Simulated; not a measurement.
# YIn: stress in a strained cell

Aim: deform YIn (equal xx and yy strain of +2 %) and compute stress, forces and field gradients with LAPW, PAW and all-electron datasets made for the crystal.

Computed with an electronic-structure code (DFT PBEsol, scalar-relativistic, unless a step's input says otherwise).

**1. The starting structure**

Symmetry: Pm-3m, No. 221, cubic system. Conventional cell: a = 3.810 Å, b = 3.810 Å, c = 3.810 Å, α = 90.00°, β = 90.00°, γ = 90.00°. Y (site symmetry m-3m) has 8 In at 3.30 Å as nearest neighbours. Around In (site symmetry m-3m) lie 8 Y at 3.30 Å.

Structure file:

```cif
data_structure
_symmetry_space_group_name_H-M 'Pm-3m'
_symmetry_Int_Tables_number 221
_cell_length_a 3.8100
_cell_length_b 3.8100
_cell_length_c 3.8100
_cell_angle_alpha 90.000
_cell_angle_beta 90.000
_cell_angle_gamma 90.000
_cell_volume 55.31
loop_
_atom_site_label
_atom_site_type_symbol
_atom_site_symmetry_multiplicity
_atom_site_Wyckoff_symbol
_atom_site_fract_x
_atom_site_fract_y
_atom_site_fract_z
_atom_site_occupancy
Y1 Y 1 b 0.50000 0.50000 0.50000 1
In1 In 1 a 0.00000 0.00000 0.00000 1
```

The file gives the conventional cell by its symmetry; the runs use the cell typed in the input.

Atoms are numbered in the order of the input: Y1, In2.

**2. The deformed structure**

Space group Pm-3m before, P4/mmm after.

**3. Full-potential LAPW**

Input file input.yaml:

```yaml
crystal:
  lattice:
    - [3.8862, 0.0, 0.0]
    - [0.0, 3.8862, 0.0]
    - [0.0, 0.0, 3.81]
  atoms:
    - { symbol: "Y", position: [0.5, 0.5, 0.5] }
    - { symbol: In, position: [0.0, 0.0, 0.0] }
kpoints:
  mp_grid: { grid: [10, 10, 10] }
  band_path:
    path:
      - [0.0, 0.0, 0.0]
      - [0.0, 0.5, 0.0]
      - [0.5, 0.5, 0.0]
      - [0.0, 0.0, 0.0]
      - [0.0, 0.0, 0.5]
      - [0.0, 0.5, 0.5]
      - [0.5, 0.5, 0.5]
      - [0.0, 0.0, 0.5]
      - [0.0, 0.5, 0.0]
    npoints: 5
scf:
  occupations: { method: fermi_dirac, width: 0.03 }
hamiltonian:
  xc: pbesol
  pseudopotentials: { kind: all_electron, lapw: { basis_error: 0.0005 } }
output:
  forces: true
  stress: true
  eigenvalues: true
```

The run is started by

```console
> dft run input.yaml --threads 1 --pin off --max-ram 3072MiB --backend cpu --events-out ev --progress --plain --runs-dir out
```

Standard output, cut to the lines that bear on the results:

```text
LAPW: plane waves up to 6.677 Å⁻¹, error target 5.0e-4 eV per atom; small_component_spin mean_spin; Y in spheres of 1.632 Å, 27 of its electrons in bands, Dirac shells []; In in spheres of 1.712 Å, 21 of its electrons in bands, Dirac shells []
[...]
Pseudopotentials: kind: all_electron
Pseudopotential: Y, LAPW, valence charge 27, Koelling and Harmon's equation, gaussian nucleus
Pseudopotential: In, LAPW, valence charge 21, Koelling and Harmon's equation, gaussian nucleus
Functional definition: PBEsol
[...]
Crystal: 2 atoms, lattice volume = 57.541 Å³
Basis set: ecut = 169.83640030667482 eV, 273 PW (Γ), exchange–correlation at level 2
Bands: 29, of which v1, the nominal top of the filled ones, is band 24 counted from 1 (23 counted from 0)
Symmetry: 16 space group operations
Space group: P4/mmm (ITA 123), of the structure as read, at distance tolerance 3.9e-5 Å
k-points: 126 of 1000
[...]
SCF iter   1: F=—  HF=-252040.386607 eV  |F-HF|=—  |Δ(HF+E_count)|=         —  Δρ=9.47e-3  dr2=8.98e-2  ethr=1.86e-4  ⟨swp⟩=2.9  Hψ=22698  notcnv=0
[...]
the basis was enlarged: its passes take 93.8 KiB over the memory plan, 1 of 1 planned eigensolver slots
[...]
SCF iter  10: F=-252040.279316 eV  HF=-252040.279316 eV  |F-HF|=8.35e-9  |Δ(HF+E_count)|=   1.40e-8  Δρ=4.87e-6  dr2=2.30e-8  ethr=3.13e-10  ⟨swp⟩=2.0  Hψ=11252  notcnv=0
[...]
NSCF: frozen V_eff on 41 k-points
SCF converged after 10 iterations
Free energy (F): -252040.279316 eV
[...]
E sigma→0 (E₀):  -252040.277663 eV
Entropy (-TS):   -0.003305 eV (-1.653 meV/atom)
Fermi energy:    12.422402 eV
[...]
--- Forces (eV/Å), atoms counted from 1 ---
  atom   1  Y     -0.00000000     0.00000000     0.00000000
  atom   2  In    -0.00000000     0.00000000     0.00000000
[...]
--- Stress (GPa, compression-positive) ---
       -6.229441       0.000000       0.000000
        0.000000      -6.229441       0.000000
        0.000000       0.000000      -5.865414
  P = ⅓ Tr σ = -6.1081 GPa (-61.081 kbar)
--- Band table (eV; the first three rows and the last of 126) ---
[...]
```

Wall time 45 s (1 thread of Arm Neoverse V1, shared host); peak memory 0.53 GiB.

In short: pressure -6.11 GPa; no gap.

**4. PAW with frozen cores**

Input file input.yaml:

```yaml
crystal:
  lattice:
    - [3.8862, 0.0, 0.0]
    - [0.0, 3.8862, 0.0]
    - [0.0, 0.0, 3.81]
  atoms:
    - { symbol: "Y", position: [0.5, 0.5, 0.5] }
    - { symbol: In, position: [0.0, 0.0, 0.0] }
kpoints:
  mp_grid: { grid: [10, 10, 10] }
scf:
  occupations: { method: fermi_dirac, width: 0.03 }
hamiltonian:
  xc: pbesol
  pseudopotentials: { kind: paw }
output:
  forces: true
  stress: true
  eigenvalues: true
  efg: { contact_densities: true }
```

The run is started by

```console
> dft run input.yaml --threads 1 --pin off --max-ram 3072MiB --backend cpu --events-out ev --progress --plain --runs-dir out
```

Standard output, cut to the lines that bear on the results:

```text
Y, In: output.efg is read without spin–orbit coupling, which moves field gradients at and beside such atoms by some per cent and up to a factor of two; PAW files take it under magnetization.noncollinear and magnetization.spin_orbit
[...]
Pseudopotentials: kind: paw
Pseudopotential: Y, paw, valence charge 11, recommended cutoff 420 eV (normal)
Pseudopotential: In, paw, valence charge 13, recommended cutoff 420 eV (normal)
[... 1 set-up line as earlier in the session ...]
[...]
Crystal: 2 atoms, lattice volume = 57.541 Å³
Basis set: ecut = 420 eV, 1141 PW (Γ), exchange–correlation on 54×54×54 points (8 copies of the dense FFT grid, shifted against one another)
Bands: 16, of which v1, the nominal top of the filled ones, is band 12 counted from 1 (11 counted from 0)
[... 2 set-up lines as earlier in the session ...]
k-points: 126 of 1000
[...]
  atom   1  Y      0.00000000     0.00000000     0.00000000
  atom   2  In     0.00000000     0.00000000     0.00000000
[...]
--- Stress (GPa, compression-positive) ---
       -6.234094       0.000000       0.000000
        0.000000      -6.234094       0.000000
        0.000000       0.000000      -5.870301
  P = ⅓ Tr σ = -6.1128 GPa (-61.128 kbar)
--- PAW observables at the nuclei: V_zz in 10²¹ V/m², potentials from the cell's mean, atoms counted from 1 ---
  atom   1  Y  V_zz =    -0.159685   η = 0.0000   by run symmetry: allowed
            electrostatic potential = -5715.355247 V   contact ρ = 443150.241862 e/Å³
  atom   2  In V_zz =    +0.325292   η = 0.0000   by run symmetry: allowed
            electrostatic potential = -7939.262804 V   contact ρ = 1131388.824459 e/Å³
--- Band table (eV; the first three rows and the last of 126) ---
  k-point 0: bands = ["-33.0641", "-13.0062", "-13.0062", "-12.9831", "-4.2557", "-4.2470", "-4.1902", "-4.1856", "-4.1856", "2.3354", "9.7892", "9.7990", "12.6547", "12.6547", "13.0110", "13.1488"]
[...]
```

It took 9.3 s on 1 thread of Arm Neoverse V1, shared host; peak memory 0.44 GiB.

In short: pressure -6.11 GPa; no gap; Vzz Y1 -0.16 (η = 0.00), In2 0.33 (η = 0.00) (10²¹ V/m²).

**5. All-electron PAW on datasets made for the crystal**

input.yaml: that of step 4 with these lines changed.

```diff
@@ -14,3 +14,3 @@
   xc: pbesol
-  pseudopotentials: { kind: paw }
+  pseudopotentials: { kind: all_electron, datasets: crystal }
 output:
```

The run is started by

```console
> dft run input.yaml --threads 1 --pin off --max-ram 3072MiB --backend cpu --events-out ev --progress --plain --runs-dir out
```

Standard output, cut to the lines that bear on the results:

```text
[...]
Y, In: output.efg is read without spin–orbit coupling, which moves field gradients at and beside such atoms by some per cent and up to a factor of two; PAW files take it under magnetization.noncollinear and magnetization.spin_orbit
[...]
[... 1 set-up line as earlier in the session ...]
Pseudopotential: Y, paw, valence charge 11, recommended cutoff 240 eV (normal), Koelling and Harmon's equation, gaussian nucleus
Pseudopotential: In, paw, valence charge 13, recommended cutoff 240 eV (normal), Koelling and Harmon's equation, gaussian nucleus
[... 1 set-up line as earlier in the session ...]
[...]
Crystal: 2 atoms, lattice volume = 57.541 Å³
Basis set: ecut = 240 eV, 461 PW (Γ), exchange–correlation on 40×40×40 points (8 copies of the dense FFT grid, shifted against one another)
Bands: 16, of which v1, the nominal top of the filled ones, is band 12 counted from 1 (11 counted from 0)
[...]
--- Forces (eV/Å), atoms counted from 1 ---
  atom   1  Y      0.00000000     0.00000000     0.00000000
  atom   2  In    -0.00000000     0.00000000     0.00000000
[...]
--- Stress (GPa, compression-positive) ---
       -6.229288       0.000000       0.000000
        0.000000      -6.229288       0.000000
        0.000000       0.000000      -5.865382
  P = ⅓ Tr σ = -6.1080 GPa (-61.080 kbar)
--- PAW observables at the nuclei: V_zz in 10²¹ V/m², potentials from the cell's mean, atoms counted from 1 ---
  atom   1  Y  V_zz =    -0.161242   η = 0.0000   by run symmetry: allowed
            electrostatic potential = -5713.470106 V   contact ρ = 443215.121917 e/Å³
  atom   2  In V_zz =    +0.325692   η = 0.0000   by run symmetry: allowed
            electrostatic potential = -7937.384921 V   contact ρ = 1131318.921490 e/Å³
--- Band table (eV; the first three rows and the last of 126) ---
  k-point 0: bands = ["-30.7338", "-10.6746", "-10.6746", "-10.6515", "-1.9195", "-1.9109", "-1.8535", "-1.8488", "-1.8488", "4.6655", "12.1198", "12.1296", "14.9853", "14.9853"]
[...]
```

Wall time 15 s (1 thread of Arm Neoverse V1, shared host); peak memory 0.53 GiB.

Result: pressure -6.11 GPa; no gap; Vzz Y1 -0.16 (η = 0.00), In2 0.33 (η = 0.00) (10²¹ V/m²).

**6. Side by side**

Stress (GPa, compression positive):

```
          method     xx     yy     zz    yz    xz    xy
            LAPW  -6.23  -6.23  -5.87  0.00  0.00  0.00
             PAW  -6.23  -6.23  -5.87  0.00  0.00  0.00
crystal datasets  -6.23  -6.23  -5.87  0.00  0.00  0.00
```

```
          method  pressure (GPa)  Vzz Y1 (10²¹ V/m²)  Vzz In2 (10²¹ V/m²)  SCF cycles, all passes
            LAPW           -6.11                   –                    –                      10
             PAW           -6.11               -0.16                 0.33                       6
crystal datasets           -6.11               -0.16                 0.33                       8
```

**7. Summary of results**

```
                                 quantity                                              value
                                 pressure  LAPW -6.11, PAW -6.11, crystal datasets -6.11 GPa
largest shear or deviatoric stress (LAPW)                                           0.24 GPa
```

The largest part of the stress beyond the pressure is 0.24 GPa in size, in the zz component; the atoms are carried along and not relaxed. No run of the undeformed cell stands beside it, so the pressure holds what the given cell had before the change. PAW: stress within 0.01 GPa of LAPW. Crystal datasets: stress within 0.01 GPa of LAPW.
